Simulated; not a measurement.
**TiO2: response to strain**

Aim: deform TiO2 (equal xx and yy strain of +2 %) and compute stress, forces and field gradients with LAPW, PAW and all-electron datasets made for the crystal.

Computed with an electronic-structure code (DFT PBE, scalar-relativistic, unless a step's input says otherwise).

### 1 The system as given

It takes space group P4_2/mnm (No. 136, tetragonal). Conventional cell: a = 4.594 Å, b = 4.594 Å, c = 2.959 Å, α = 90.00°, β = 90.00°, γ = 90.00°. Ti (site symmetry mmm) is surrounded by 6 O at 1.94 to 1.99 Å. O (site symmetry m2m) has 3 Ti at 1.94 to 1.99 Å as nearest neighbours.

Coordinates:

```
Ti O
1.0
     4.59400    0.00000    0.00000
     0.00000    4.59400    0.00000
     0.00000    0.00000    2.95900
Ti O
2 4
Direct
  0.00000 0.00000 0.00000
  0.50000 0.50000 0.50000
  0.30600 0.30600 0.00000
  0.19400 0.80600 0.50000
  0.69400 0.69400 0.00000
  0.80600 0.19400 0.50000
```

Atoms are numbered in the order of the input: Ti1, Ti2, O3, O4, O5, O6.

### 2 The deformed structure

Space group P4_2/mnm before, P4_2/mnm after.

### 3 All-electron LAPW

input.yaml reads:

```yaml
crystal:
  lattice:
    - [4.68588, 0.0, 0.0]
    - [0.0, 4.68588, 0.0]
    - [0.0, 0.0, 2.959]
  atoms:
    - { symbol: Ti, position: [0.0, 0.0, 0.0] }
    - { symbol: Ti, position: [0.5, 0.5, 0.5] }
    - { symbol: O, position: [0.306, 0.306, 0.0] }
    - { symbol: O, position: [0.194, 0.806, 0.5] }
    - { symbol: O, position: [0.694, 0.694, 0.0] }
    - { symbol: O, position: [0.806, 0.194, 0.5] }
kpoints:
  mp_grid: { grid: [7, 7, 10] }
  band_path:
    path:
      - [0.0, 0.0, 0.0]
      - [0.0, 0.5, 0.0]
      - [0.5, 0.5, 0.0]
      - [0.0, 0.0, 0.0]
      - [0.0, 0.0, 0.5]
      - [0.0, 0.5, 0.5]
      - [0.5, 0.5, 0.5]
      - [0.0, 0.0, 0.5]
      - [0.0, 0.5, 0.0]
    npoints: 5
scf:
  occupations: { method: fermi_dirac, width: 0.05 }
hamiltonian:
  xc: pbe
  pseudopotentials: { kind: all_electron, lapw: { basis_error: 0.0005 } }
output:
  forces: true
  stress: true
  eigenvalues: true
```

Launch:

```bash
$ dft run input.yaml --threads 2 --pin off --max-ram 6144MiB --backend cpu --events-out ev --progress --plain --runs-dir out
```

Output (excerpt; [...] marks lines left out):

```text
LAPW: plane waves up to 10.706 Å⁻¹, error target 5.0e-4 eV per atom; small_component_spin mean_spin; O in spheres of 0.914 Å, 8 of its electrons in bands, Dirac shells []; Ti in spheres of 1.046 Å, 20 of its electrons in bands, Dirac shells []
[...]
Pseudopotentials: kind: all_electron
Pseudopotential: Ti, LAPW, valence charge 20, Koelling and Harmon's equation, gaussian nucleus
Pseudopotential: O, LAPW, valence charge 8, Koelling and Harmon's equation, gaussian nucleus
Functional definition: PBE
[...]
Crystal: 6 atoms, lattice volume = 64.972 Å³
Basis set: ecut = 436.7339654912208 eV, 1355 PW (Γ), exchange–correlation at level 2
Bands: 44, of which v1, the nominal top of the filled ones, is band 36 counted from 1 (35 counted from 0)
Symmetry: 16 space group operations
Space group: P42/mnm (ITA 136), of the structure as read, at distance tolerance 4.0e-5 Å
k-points: 60 of 490
[...]
SCF iter   1: F=—  HF=-54677.984253 eV  |F-HF|=—  |Δ(HF+E_count)|=         —  Δρ=1.69e-1  dr2=2.02e1  ethr=2.80e-2  ⟨swp⟩=2.0  Hψ=16886  notcnv=0
[...]
the basis was enlarged: its passes take 810.6 KiB over the memory plan, 2 of 2 planned eigensolver slots
[...]
SCF iter  13: F=-54668.395681 eV  HF=-54668.395681 eV  |F-HF|=1.74e-8  |Δ(HF+E_count)|=   1.42e-7  Δρ=5.45e-6  dr2=2.49e-8  ethr=1.85e-10  ⟨swp⟩=3.0  Hψ=8752  notcnv=0
[...]
NSCF: frozen V_eff on 41 k-points
SCF converged after 13 iterations
Free energy (F): -54668.395681 eV
[...]
E sigma→0 (E₀):  -54668.395681 eV
Fermi energy:    9.644756 eV
[...]
--- Forces (eV/Å), atoms counted from 1 ---
  atom   1  Ti    -0.00000000     0.00000000     0.00000000
  atom   2  Ti    -0.00000000    -0.00000000     0.00000000
  atom   3  O     -0.00667743    -0.00667743     0.00000000
  atom   4  O      0.00667743    -0.00667743     0.00000000
  atom   5  O      0.00667743     0.00667743     0.00000000
  atom   6  O     -0.00667743     0.00667743     0.00000000
[...]
--- Stress (GPa, compression-positive) ---
       -3.389477       0.000000       0.000000
        0.000000      -3.389477       0.000000
        0.000000       0.000000      -1.774325
  P = ⅓ Tr σ = -2.8511 GPa (-28.511 kbar)
--- Band table (eV; the first three rows and the last of 60) ---
[...]
```

Run time: 44 s. Hardware: 2 threads of Intel Xeon Platinum 8488C (Sapphire Rapids), shared host; peak memory 0.87 GiB.

Read from it: pressure -2.85 GPa; gap 1.87 eV, direct at Γ; largest force 0.009 eV/Å.

### 4 Frozen-core PAW

input.yaml reads:

```yaml
crystal:
  lattice:
    - [4.68588, 0.0, 0.0]
    - [0.0, 4.68588, 0.0]
    - [0.0, 0.0, 2.959]
  atoms:
    - { symbol: Ti, position: [0.0, 0.0, 0.0] }
    - { symbol: Ti, position: [0.5, 0.5, 0.5] }
    - { symbol: O, position: [0.306, 0.306, 0.0] }
    - { symbol: O, position: [0.194, 0.806, 0.5] }
    - { symbol: O, position: [0.694, 0.694, 0.0] }
    - { symbol: O, position: [0.806, 0.194, 0.5] }
kpoints:
  mp_grid: { grid: [7, 7, 10] }
scf:
  occupations: { method: fermi_dirac, width: 0.05 }
hamiltonian:
  xc: pbe
  pseudopotentials: { kind: paw }
output:
  forces: true
  stress: true
  eigenvalues: true
  efg: { contact_densities: true }
```

Launch:

```bash
$ dft run input.yaml --threads 2 --pin off --max-ram 6144MiB --backend cpu --events-out ev --progress --plain --runs-dir out
```

Output:

```text
Engine: dft
Pseudopotentials: kind: paw
Pseudopotential: Ti, paw, valence charge 12, recommended cutoff 420 eV (normal)
Pseudopotential: O, paw, valence charge 6, recommended cutoff 420 eV (normal)
[... 1 set-up line as earlier in the session ...]
  parameter kappa = 0.804
  parameter beta = 0.06672455060314922
  exchange = pbe_x(kappa = kappa, mu = beta*pi^2/3)
  correlation = pbe_c(beta = beta)
Crystal: 6 atoms, lattice volume = 64.972 Å³
Basis set: ecut = 420 eV, 1265 PW (Γ), exchange–correlation on 64×64×40 points (8 copies of the dense FFT grid, shifted against one another)
Bands: 30, of which v1, the nominal top of the filled ones, is band 24 counted from 1 (23 counted from 0)
[... 2 set-up lines as earlier in the session ...]
k-points: 60 of 490
Non-local potential: Ti, projectors of the file, l = 0: 3, l = 1: 2, l = 2: 3, l = 3: 1
Non-local potential: O, projectors of the file, l = 0: 2, l = 1: 2, l = 2: 1
PAW form: soft (Blöchl's): semilocal exchange-correlation on the pseudo side does not see the compensation charge
PAW one-centre angular grid: Ti, 590 points (default); XC on 64 Gauss nodes
PAW one-centre angular grid: O, 110 points (default); XC on 64 Gauss nodes
Initial density: superposition of atomic densities (neutral atoms: chi_scale 0, normalization atom), corrected by the library's trained network
Initial wavefunctions: pseudopotential atomic-orbital guess
Functional: x = pbe(κ = 0.804, μ = 0.2195149727645171), c = pbe(β = 0.06672455060314922)
SCF iter   1: F=—  HF=-7277.292007 eV  |F-HF|=—  |Δ(HF+E_count)|=         —  Δρ=2.51e-3  dr2=2.91e-3  ethr=1.77e-3  ⟨swp⟩=4.9  Hψ=7163  notcnv=0
preconditioner: auto → Resta (q_TF=auto, 2.594 Å⁻¹)  ε∞=9.0  [insulator: Δε(μ)=1.851 eV  Ē_g=9.211 eV  σ=0.050 eV  W_gap=1.00  n_scr=18 (ndim 8)  ℏωp=26.1 eV  f_vac=0.031  D(μ)=0.00/eV (n_scr^D=0)  ε∞_Penn≈9.0]
SCF iter   2: F=—  HF=-7277.292643 eV  |F-HF|=—  |Δ(HF+E_count)|=   6.36e-4  Δρ=1.59e-3  dr2=9.81e-4  ethr=6.06e-6  ⟨swp⟩=2.7  Hψ=3555  notcnv=0
SCF iter   3: F=—  HF=-7277.292763 eV  |F-HF|=—  |Δ(HF+E_count)|=   1.20e-4  Δρ=7.43e-4  dr2=1.71e-4  ethr=2.04e-6  ⟨swp⟩=2.2  Hψ=2471  notcnv=0
SCF iter   4: F=—  HF=-7277.292975 eV  |F-HF|=—  |Δ(HF+E_count)|=   2.12e-4  Δρ=1.87e-4  dr2=1.78e-5  ethr=3.57e-7  ⟨swp⟩=2.3  Hψ=2751  notcnv=0
SCF iter   5: F=—  HF=-7277.293035 eV  |F-HF|=—  |Δ(HF+E_count)|=   6.02e-5  Δρ=3.87e-5  dr2=1.04e-6  ethr=3.71e-8  ⟨swp⟩=2.0  Hψ=2471  notcnv=0
SCF iter   6: F=-7277.293036 eV  HF=-7277.293036 eV  |F-HF|=7.75e-8  |Δ(HF+E_count)|=   3.30e-7  Δρ=1.06e-5  dr2=9.66e-8  ethr=2.08e-10  ⟨swp⟩=5.5  Hψ=7767  notcnv=0
SCF 1 converged in 6 iterations: F = -7277.293036 eV  dr2 = 9.66e-8
SCF converged after 6 iterations
Free energy (F): -7277.293036 eV
Harris-Foulkes:  -7277.293036 eV  (|F-HF|=7.75e-8)
Internal energy: -7277.293036 eV  (E = F + TS)
E sigma→0 (E₀):  -7277.293036 eV
Fermi energy:    9.385822 eV
--- Per-component energies (eV) ---
  E_band       = -418.149855
  E_kinetic    = 1242.040415
  E_local      = -3168.916279  (includes V_loc(G=0)·N_el)
  E_nonlocal   = 196.197051
  E_hartree    = 1204.810448
  E_xc         = -491.595858
  E_vxc        = -622.477788  (∫ρ·V_xc dr)
  E_paw        = -2721.164547  (= ΣΔE_a)
  E_vpaw       = -474.614371  (= ΣTr[D̂ρ^β])
  E_aug_tail   = 0.010145  (compensation charges beyond the density's cutoff)
  E_ewald      = -3538.674410
  E_smearing   = -0.000000  (= −TS)
  E_closure    = 0.000000  (closes the sum)
  Σ components = -7277.293036   (vs F -7277.293036, Δ=0.00e0)
--- Forces (eV/Å), atoms counted from 1 ---
  atom   1  Ti     0.00000000     0.00000000     0.00000000
  atom   2  Ti     0.00000000     0.00000000     0.00000000
  atom   3  O     -0.00706754    -0.00706754     0.00000000
  atom   4  O      0.00706754    -0.00706754     0.00000000
  atom   5  O      0.00706754     0.00706754     0.00000000
  atom   6  O     -0.00706754     0.00706754     0.00000000
  max |Σ_I F_I| component: 5.20e-18 eV/Å
--- Stress (GPa, compression-positive) ---
       -3.405397       0.000000       0.000000
        0.000000      -3.405397       0.000000
        0.000000       0.000000      -1.782272
  P = ⅓ Tr σ = -2.8644 GPa (-28.644 kbar)
--- PAW observables at the nuclei: V_zz in 10²¹ V/m², potentials from the cell's mean, atoms counted from 1 ---
  atom   1  Ti V_zz =    +3.098985   η = 0.8016   by run symmetry: allowed
            electrostatic potential = -2526.286168 V   contact ρ = 56791.431665 e/Å³
  atom   2  Ti V_zz =    +3.098985   η = 0.8016   by run symmetry: allowed
            electrostatic potential = -2526.286168 V   contact ρ = 56791.431665 e/Å³
  atom   3  O  V_zz =    +2.666204   η = 0.7230   by run symmetry: allowed
            electrostatic potential = -624.106265 V   contact ρ = 2157.570867 e/Å³
  atom   4  O  V_zz =    +2.666204   η = 0.7230   by run symmetry: allowed
            electrostatic potential = -624.106265 V   contact ρ = 2157.570867 e/Å³
  atom   5  O  V_zz =    +2.666204   η = 0.7230   by run symmetry: allowed
            electrostatic potential = -624.106265 V   contact ρ = 2157.570867 e/Å³
  atom   6  O  V_zz =    +2.666204   η = 0.7230   by run symmetry: allowed
            electrostatic potential = -624.106265 V   contact ρ = 2157.570867 e/Å³
--- Band table (eV; the first three rows and the last of 60) ---
  k-point 0: bands = ["-48.4208", "-48.4076", "-24.7052", "-24.7052", "-24.5636", "-24.5636", "-24.5170", "-24.4899", "-9.4923", "-8.3969", "-7.7381", "-7.7381", "2.9374", "3.3871", "3.8859", "4.8654", "4.8654", "6.0073", "6.0073", "6.7061", "7.8671", "8.0730", "8.0730", "8.4642", "10.3411", "10.6243", "10.9362", "10.9839", "10.9839", "12.6104"]
  k-point 1: bands = ["-48.4167", "-48.4041", "-24.6946", "-24.6946", "-24.5614", "-24.5614", "-24.5590", "-24.5338", "-9.3910", "-8.3379", "-7.7844", "-7.7844", "3.0831", "3.4983", "3.9992", "4.7292", "4.7292", "6.2285", "6.2285", "6.3927", "7.4454", "7.8812", "7.8812", "8.4387", "10.5887", "10.7232", "10.8559", "11.1021", "11.1021", "12.7669"]
  k-point 2: bands = ["-48.4059", "-48.3952", "-24.6675", "-24.6664", "-24.6664", "-24.6471", "-24.5562", "-24.5562", "-9.1145", "-8.1917", "-7.9052", "-7.9052", "3.4813", "3.7923", "4.3338", "4.5680", "4.5680", "5.6961", "6.5726", "6.6144", "6.6144", "7.3871", "7.3871", "8.2939", "10.7077", "10.9128", "11.0562", "11.3908", "11.3908", "12.5961"]
  k-point 59: bands = ["-48.3745", "-48.3745", "-24.9388", "-24.9376", "-24.5735", "-24.5720", "-24.5629", "-24.5627", "-8.3438", "-8.2936", "-7.9938", "-7.9410", "3.8553", "4.0773", "4.1379", "4.3218", "5.0579", "5.2031", "5.7831", "5.8267", "7.2905", "7.3155", "7.7331", "7.8087", "10.8225", "11.0216", "11.6229", "11.7132", "11.7185", "11.8250"]
```

It took 2.7 s on 2 threads of Intel Xeon Platinum 8488C (Sapphire Rapids), shared host; peak memory 0.47 GiB.

Read from it: pressure -2.86 GPa; gap on the k mesh 1.88 eV; largest force 0.010 eV/Å; Vzz Ti1 3.10 (η = 0.80), O3 2.67 (η = 0.72) (10²¹ V/m²).

[end of part 1 of 2]
